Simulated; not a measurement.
# C7H12O2: a spread of methods and bases, part 2 of 2

Gaussian basis; the settings change from run to run. Earlier steps stand in the parts before.

## 7. SVWN5/cc-pVTZ

Set apart from the defaults: unrestricted orbitals.

The input, in.yaml:

```yaml
crystal:
  periodic: [false, false, false]
  atoms:
    - {symbol: C, position_ang: [2.720472, -2.323156, 1.012806]}
    - {symbol: C, position_ang: [2.155005, -1.302058, 0.049144]}
    - {symbol: C, position_ang: [0.882514, -0.649707, 0.522365]}
    - {symbol: O, position_ang: [0.393870, -0.960409, 1.620370]}
    - {symbol: C, position_ang: [0.263409, 0.328395, -0.323700]}
    - {symbol: C, position_ang: [-0.889896, 0.943031, 0.073868]}
    - {symbol: O, position_ang: [-1.457220, 0.658734, 1.223590]}
    - {symbol: C, position_ang: [-1.609841, 1.964820, -0.736875]}
    - {symbol: C, position_ang: [-3.022453, 1.521683, -1.103023]}
    - {symbol: H, position_ang: [3.640260, -2.756994, 0.616180]}
    - {symbol: H, position_ang: [2.942094, -1.868530, 1.979339]}
    - {symbol: H, position_ang: [2.007902, -3.129547, 1.191826]}
    - {symbol: H, position_ang: [2.877679, -0.501725, -0.150434]}
    - {symbol: H, position_ang: [1.949173, -1.750643, -0.930048]}
    - {symbol: H, position_ang: [0.706729, 0.582999, -1.276185]}
    - {symbol: H, position_ang: [-0.859946, -0.044668, 1.644042]}
    - {symbol: H, position_ang: [-1.658043, 2.884000, -0.142588]}
    - {symbol: H, position_ang: [-1.026494, 2.183533, -1.633059]}
    - {symbol: H, position_ang: [-3.001188, 0.620171, -1.719381]}
    - {symbol: H, position_ang: [-3.604115, 1.305859, -0.206270]}
    - {symbol: H, position_ang: [-3.534309, 2.304810, -1.664966]}
basis:
  gaussian: {orbitals: cc-pVTZ}
magnetization: {spin_polarized: true, initial_magnetization: 0}
hamiltonian: {xc: {name: SVWN5}}
output: {forces: true}
```

The run is started by

```
$ dft run in.yaml --threads 4 --pin off --events-out ev --progress --plain --max-ram 66560MiB --backend cuda --devices 0, --max-vram 37GiB
```

The log of the run:

```text
Functional definition: SVWN5
  name "SVWN5"
  cite "Dirac, Proc. Camb. Phil. Soc. 26, 376 (1930) doi:10.1017/S0305004100016108"
  cite "Slater, Phys. Rev. 81, 385 (1951) doi:10.1103/PhysRev.81.385"
  cite "Vosko, Wilk & Nusair, Can. J. Phys. 58, 1200 (1980) doi:10.1139/p80-159"
  exchange = slater_x
  correlation = vwn5_c
2202 factors; their error is unknown
mean field evaluation 1: about -11430.2049 eV, gradient 7.6e1 eV
mean field evaluation 2: about -11399.3283 eV, gradient 1.1e2 eV
mean field evaluation 4: about -11454.3553 eV, gradient 1.8e1 eV
mean field evaluation 8: about -11455.5597 eV, gradient 2.3e-1 eV
mean field evaluation 16: about -11455.5046 eV, gradient 1.8e-3 eV
mean field -11455.50459934 eV, -420.9820292060 hartree, gradient 2.1e-5 eV, S^2 0.000000; 0 other end points of the search recorded, 0 dependent functions left out
the calculation of the forces begins
reference -11455.50464808 eV, -420.9820309971 hartree; 35, 35 occupied and 403, 403 virtual orbitals, 2202 factors
Total energy: -11455.50464808 eV, -420.9820309971 hartree
Atom 0 at     2.720472    -2.323156     1.012806 Å, force    -0.202286     0.378956    -0.366372 eV/Å
Atom 1 at     2.155005    -1.302058     0.049144 Å, force    -0.237866    -0.163906     0.547667 eV/Å
Atom 2 at     0.882514    -0.649707     0.522365 Å, force     0.216890     0.207922    -0.605321 eV/Å
Atom 3 at     0.393870    -0.960409     1.620370 Å, force    -0.254356    -0.047165     0.387853 eV/Å
Atom 4 at     0.263409     0.328395    -0.323700 Å, force     0.046380    -0.299033     0.430853 eV/Å
Atom 5 at    -0.889896     0.943031     0.073868 Å, force    -0.224549     0.213557    -0.087638 eV/Å
Atom 6 at    -1.457220     0.658734     1.223590 Å, force    -0.402207     0.500643    -0.365587 eV/Å
Atom 7 at    -1.609841     1.964820    -0.736875 Å, force    -0.209467    -0.559037     0.173836 eV/Å
Atom 8 at    -3.022453     1.521683    -1.103023 Å, force     0.489613     0.159459     0.118276 eV/Å
Atom 9 at     3.640260    -2.756994     0.616180 Å, force     0.221830    -0.111104    -0.085772 eV/Å
Atom 10 at     2.942094    -1.868530     1.979339 Å, force     0.029567     0.124382     0.259954 eV/Å
Atom 11 at     2.007902    -3.129547     1.191826 Å, force    -0.205862    -0.193738     0.061004 eV/Å
Atom 12 at     2.877679    -0.501725    -0.150434 Å, force     0.179165     0.216308    -0.073180 eV/Å
Atom 13 at     1.949173    -1.750643    -0.930048 Å, force    -0.054475    -0.096621    -0.268661 eV/Å
Atom 14 at     0.706729     0.582999    -1.276185 Å, force     0.146078     0.086656    -0.316405 eV/Å
Atom 15 at    -0.859946    -0.044668     1.644042 Å, force     0.556090    -0.600721     0.289594 eV/Å
Atom 16 at    -1.658043     2.884000    -0.142588 Å, force    -0.019887     0.242379     0.165151 eV/Å
Atom 17 at    -1.026494     2.183533    -1.633059 Å, force     0.182419     0.048259    -0.242021 eV/Å
Atom 18 at    -3.001188     0.620171    -1.719381 Å, force     0.012917    -0.228093    -0.150239 eV/Å
Atom 19 at    -3.604115     1.305859    -0.206270 Å, force    -0.132534    -0.067990     0.262079 eV/Å
Atom 20 at    -3.534309     2.304810    -1.664966 Å, force    -0.137460     0.188886    -0.135071 eV/Å
Dipole moment:     0.144878     0.187967    -0.518795 e Å
```

Run time: 3.7 s. Hardware: 1 × H100 (card shared with other runs) with 4 threads of AMD EPYC 7R13, shared host.

Largest force 0.868 eV/Å, dipole 2.74 D, ⟨S²⟩ 0.000.

## 8. SPW92/def2-mTZVP

Set apart from the defaults: high accuracy.

in.yaml, as its differences from that of step 7:

```diff
@@ -25,5 +25,5 @@
 basis:
-  gaussian: {orbitals: cc-pVTZ}
-magnetization: {spin_polarized: true, initial_magnetization: 0}
-hamiltonian: {xc: {name: SVWN5}}
+  gaussian: {orbitals: def2-mTZVP}
+hamiltonian: {xc: {name: SPW92}}
+accuracy: high
 output: {forces: true}
```

The run is started by

```
$ dft run in.yaml --threads 4 --pin off --events-out ev --progress --plain --max-ram 66560MiB --backend cpu
```

The log of the run:

```text
Functional definition: SPW92
  name "SPW92"
  cite "Dirac, Proc. Camb. Phil. Soc. 26, 376 (1930) doi:10.1017/S0305004100016108"
  cite "Slater, Phys. Rev. 81, 385 (1951) doi:10.1103/PhysRev.81.385"
  cite "Perdew & Wang, Phys. Rev. B 45, 13244 (1992) doi:10.1103/PhysRevB.45.13244"
  exchange = slater_x
  correlation = pw_c
4667 factors; integrals over basis functions are off by at most 5.3e-8 eV
mean field evaluation 1: about -11427.5848 eV, gradient 1.1e2 eV
mean field evaluation 2: about -11393.9965 eV, gradient 1.6e2 eV
mean field evaluation 4: about -11452.8118 eV, gradient 2.7e1 eV
mean field evaluation 8: about -11454.2485 eV, gradient 3.1e-1 eV
mean field evaluation 16: about -11454.2338 eV, gradient 2.7e-4 eV
mean field -11454.23382579 eV, -420.9353291394 hartree, gradient 2.5e-8 eV, S^2 0.000000; 0 other end points of the search recorded, 0 dependent functions left out
the calculation of the forces begins
reference -11454.23383091 eV, -420.9353293273 hartree; 35, 35 occupied and 182, 182 virtual orbitals, 4667 factors
Total energy: -11454.23383091 eV, -420.9353293273 hartree
Atom 0 at     2.720472    -2.323156     1.012806 Å, force    -0.235742     0.418442    -0.390967 eV/Å
Atom 1 at     2.155005    -1.302058     0.049144 Å, force    -0.232469    -0.173954     0.560050 eV/Å
Atom 2 at     0.882514    -0.649707     0.522365 Å, force     0.371119     0.239825    -0.837559 eV/Å
Atom 3 at     0.393870    -0.960409     1.620370 Å, force    -0.326570    -0.136530     0.616838 eV/Å
Atom 4 at     0.263409     0.328395    -0.323700 Å, force     0.026618    -0.321840     0.486515 eV/Å
Atom 5 at    -0.889896     0.943031     0.073868 Å, force    -0.188584     0.287274    -0.252809 eV/Å
Atom 6 at    -1.457220     0.658734     1.223590 Å, force    -0.508102     0.509307    -0.259836 eV/Å
Atom 7 at    -1.609841     1.964820    -0.736875 Å, force    -0.248179    -0.576767     0.183854 eV/Å
Atom 8 at    -3.022453     1.521683    -1.103023 Å, force     0.544309     0.168225     0.135165 eV/Å
Atom 9 at     3.640260    -2.756994     0.616180 Å, force     0.255888    -0.128981    -0.097675 eV/Å
Atom 10 at     2.942094    -1.868530     1.979339 Å, force     0.044370     0.130307     0.291506 eV/Å
Atom 11 at     2.007902    -3.129547     1.191826 Å, force    -0.219024    -0.225726     0.069032 eV/Å
Atom 12 at     2.877679    -0.501725    -0.150434 Å, force     0.221150     0.234294    -0.079455 eV/Å
Atom 13 at     1.949173    -1.750643    -0.930048 Å, force    -0.047783    -0.124951    -0.303829 eV/Å
Atom 14 at     0.706729     0.582999    -1.276185 Å, force     0.177713     0.094160    -0.366706 eV/Å
Atom 15 at    -0.859946    -0.044668     1.644042 Å, force     0.511468    -0.631095     0.397390 eV/Å
Atom 16 at    -1.658043     2.884000    -0.142588 Å, force    -0.022248     0.282997     0.172361 eV/Å
Atom 17 at    -1.026494     2.183533    -1.633059 Å, force     0.195159     0.070230    -0.279470 eV/Å
Atom 18 at    -3.001188     0.620171    -1.719381 Å, force     0.003994    -0.258950    -0.169823 eV/Å
Atom 19 at    -3.604115     1.305859    -0.206270 Å, force    -0.162346    -0.071395     0.280868 eV/Å
Atom 20 at    -3.534309     2.304810    -1.664966 Å, force    -0.160741     0.215128    -0.155449 eV/Å
Dipole moment:     0.158071     0.195268    -0.548369 e Å
```

Run time: 14 s. Hardware: 4 threads of AMD EPYC 7R13, shared host; peak memory 1.4 GiB.

Largest force 0.947 eV/Å, dipole 2.90 D.

## 9. PBE0/aug-pcseg-2

Options: high accuracy.

in.yaml, as its differences from that of step 8:

```diff
@@ -25,5 +25,4 @@
 basis:
-  gaussian: {orbitals: def2-mTZVP}
-hamiltonian: {xc: {name: SPW92}}
+  gaussian: {orbitals: aug-pcseg-2}
+hamiltonian: {xc: {name: PBE0}}
 accuracy: high
-output: {forces: true}
```

The run is started by

```
$ dft run in.yaml --threads 4 --pin off --events-out ev --progress --plain --max-ram 66560MiB --backend cuda --devices 0, --max-vram 37GiB
```

The log of the run:

```text
Functional definition: PBE0
  name "PBE0"
  cite "Adamo & Barone, J. Chem. Phys. 110, 6158 (1999) doi:10.1063/1.478522"
  cite "Perdew, Burke & Ernzerhof, Phys. Rev. Lett. 77, 3865 (1996) doi:10.1103/PhysRevLett.77.3865"
  parent pbe
  parameter a = 0.25
  parameter kappa = 0.804
  parameter beta = 0.06672455060314922
  exchange = (1 - a)*pbe_x(kappa = kappa, mu = beta*pi^2/3) + a*exact_x
  correlation = pbe_c(beta = beta)
10090 factors; integrals over basis functions are off by at most 4.3e-9 eV
mean field evaluation 1: about -11522.5070 eV, gradient 9.0e1 eV
mean field evaluation 2: about -11518.8258 eV, gradient 9.6e1 eV
mean field evaluation 4: about -11539.8773 eV, gradient 8.5e0 eV
mean field evaluation 8: about -11540.3621 eV, gradient 3.5e-1 eV
mean field evaluation 16: about -11540.3623 eV, gradient 2.0e-4 eV
mean field -11540.36233222 eV, -424.1004933706 hartree, gradient 6.8e-8 eV, S^2 0.000000; 0 other end points of the search recorded, 1 dependent functions left out
reference -11540.36234069 eV, -424.1004936818 hartree; 35, 35 occupied and 654, 654 virtual orbitals, 10090 factors
Total energy: -11540.36234069 eV, -424.1004936818 hartree
```

Wall time 23 s (1 × H100 (card shared with other runs) with 4 threads of AMD EPYC 7R13, shared host); peak host memory 2.8 GiB.

## 10. B97/def2-mTZVPP

in.yaml, as its differences from that of step 9:

```diff
@@ -25,4 +25,4 @@
 basis:
-  gaussian: {orbitals: aug-pcseg-2}
-hamiltonian: {xc: {name: PBE0}}
-accuracy: high
+  gaussian: {orbitals: def2-mTZVPP}
+hamiltonian: {xc: {name: B97}}
+output: {forces: true}
```

The run is started by

```
$ dft run in.yaml --threads 4 --pin off --events-out ev --progress --plain --max-ram 66560MiB --backend cpu
```

The log of the run:

```text
Functional definition: B97
  name "B97"
  cite "Becke, J. Chem. Phys. 107, 8554 (1997) doi:10.1063/1.475007"
  parameter cx = 0.1943
  parameter cx0 = 0.8094
  parameter cx1 = 0.5073
  parameter cx2 = 0.7481
  parameter css0 = 0.1737
  parameter css1 = 2.3487
  parameter css2 = -2.4868
  parameter cos0 = 0.9454
  parameter cos1 = 0.7471
  parameter cos2 = -4.5961
  exchange = spin_sum(e_x_unif_s*poly(b97_u_x, cx0, cx1, cx2)) + cx*exact_x
  correlation = spin_sum(e_c_pw_same_spin*poly(b97_u_same, css0, css1, css2))
      + integral(e_c_pw_opposite_spin*poly(b97_u_opposite, cos0, cos1, cos2))
2238 factors; integrals over basis functions are off by at most 1.1e-3 eV
mean field evaluation 1: about -11533.5572 eV, gradient 8.5e1 eV
mean field evaluation 2: about -11527.5847 eV, gradient 1.0e2 eV
mean field evaluation 4: about -11548.8515 eV, gradient 6.8e0 eV
mean field evaluation 8: about -11549.2930 eV, gradient 7.5e-1 eV
mean field evaluation 16: about -11549.2942 eV, gradient 6.1e-4 eV
mean field -11549.29415508 eV, -424.4287318065 hartree, gradient 4.5e-5 eV, S^2 0.000000; 0 other end points of the search recorded, 0 dependent functions left out
the calculation of the forces begins
reference -11549.29418359 eV, -424.4287328543 hartree; 35, 35 occupied and 206, 206 virtual orbitals, 2238 factors
Total energy: -11549.29418359 eV, -424.4287328543 hartree
Atom 0 at     2.720472    -2.323156     1.012806 Å, force     0.125560    -0.199660     0.170343 eV/Å
Atom 1 at     2.155005    -1.302058     0.049144 Å, force     0.162088     0.052280    -0.272630 eV/Å
Atom 2 at     0.882514    -0.649707     0.522365 Å, force     0.113100     0.064592    -0.236922 eV/Å
Atom 3 at     0.393870    -0.960409     1.620370 Å, force    -0.205130    -0.181807     0.540189 eV/Å
Atom 4 at     0.263409     0.328395    -0.323700 Å, force     0.133159     0.034732    -0.219965 eV/Å
Atom 5 at    -0.889896     0.943031     0.073868 Å, force     0.069642     0.071668    -0.153305 eV/Å
Atom 6 at    -1.457220     0.658734     1.223590 Å, force    -0.264186    -0.047953     0.417676 eV/Å
Atom 7 at    -1.609841     1.964820    -0.736875 Å, force     0.099542     0.276750    -0.072388 eV/Å
Atom 8 at    -3.022453     1.521683    -1.103023 Å, force    -0.270362    -0.064753    -0.087442 eV/Å
Atom 9 at     3.640260    -2.756994     0.616180 Å, force     0.072940    -0.039032    -0.024742 eV/Å
Atom 10 at     2.942094    -1.868530     1.979339 Å, force     0.029111     0.018756     0.070693 eV/Å
Atom 11 at     2.007902    -3.129547     1.191826 Å, force    -0.036176    -0.068098     0.016449 eV/Å
Atom 12 at     2.877679    -0.501725    -0.150434 Å, force     0.070149     0.043251    -0.016132 eV/Å
Atom 13 at     1.949173    -1.750643    -0.930048 Å, force     0.003326    -0.044949    -0.071098 eV/Å
Atom 14 at     0.706729     0.582999    -1.276185 Å, force     0.035304     0.012526    -0.062444 eV/Å
Atom 15 at    -0.859946    -0.044668     1.644042 Å, force    -0.037914    -0.027238     0.094025 eV/Å
Atom 16 at    -1.658043     2.884000    -0.142588 Å, force    -0.006438     0.081314     0.023615 eV/Å
Atom 17 at    -1.026494     2.183533    -1.633059 Å, force     0.031656     0.036790    -0.072012 eV/Å
Atom 18 at    -3.001188     0.620171    -1.719381 Å, force    -0.013782    -0.065461    -0.049799 eV/Å
Atom 19 at    -3.604115     1.305859    -0.206270 Å, force    -0.062818    -0.011575     0.051892 eV/Å
Atom 20 at    -3.534309     2.304810    -1.664966 Å, force    -0.048770     0.057866    -0.046002 eV/Å
Dipole moment:     0.149896     0.197892    -0.549418 e Å
```

Wall time 9.5 s (4 threads of AMD EPYC 7R13, shared host).

Largest force 0.606 eV/Å, dipole 2.90 D.

## 11. The runs in one table

```tsv
level	charge	multiplicity	geometry	functions	energy (eV)	time
r2SCAN50/aug-cc-pVDZ	0	1	relaxed	315	-11541.996	13 s
PBE0/aug-cc-pVDZ	0	1	shaken	315	-11537.182	5.5 s
PBE/ANO-RCC-VTZP	0	1	relaxed	438	-11546.255	6 s
PBEsol/cc-pVTZ	1	2	relaxed	438	-11484.697	11 s
PBEsol/def2-TZVPD	0	1	relaxed	447	-11493.863	4.1 s
SVWN5/cc-pVTZ	0	1	relaxed	438	-11455.505	3.7 s
SPW92/def2-mTZVP	0	1	relaxed	217	-11454.234	14 s
PBE0/aug-pcseg-2	0	1	relaxed	690	-11540.362	23 s
B97/def2-mTZVPP	0	1	relaxed	241	-11549.294	9.5 s
```

## 12. Results

The summary covers parts 1 to 2.

| quantity | value |
| --- | --- |
| runs | 9 |
| quickest | SVWN5/cc-pVTZ, 3.7 s |
| slowest | PBE0/aug-pcseg-2, 23 s |
| spread of total energies, same state and geometry | 95.1 eV |
| dipole, same state and geometry | 2.74 to 3.14 D |

In words: Run time spans a factor of 6, from SVWN5/cc-pVTZ to PBE0/aug-pcseg-2. The jobs differ in tasks and options as well as level. Total energies at one charge and spin differ by 95 eV between levels, so only differences within one level mean anything. At the PBE0-D4/def2-TZVP geometry and in the same state, runs without warnings or point charges leave forces up to 0.99 eV/Å (PBEsol/def2-TZVPD). At that geometry and state the dipole changes by 14 % between the lowest and highest value.
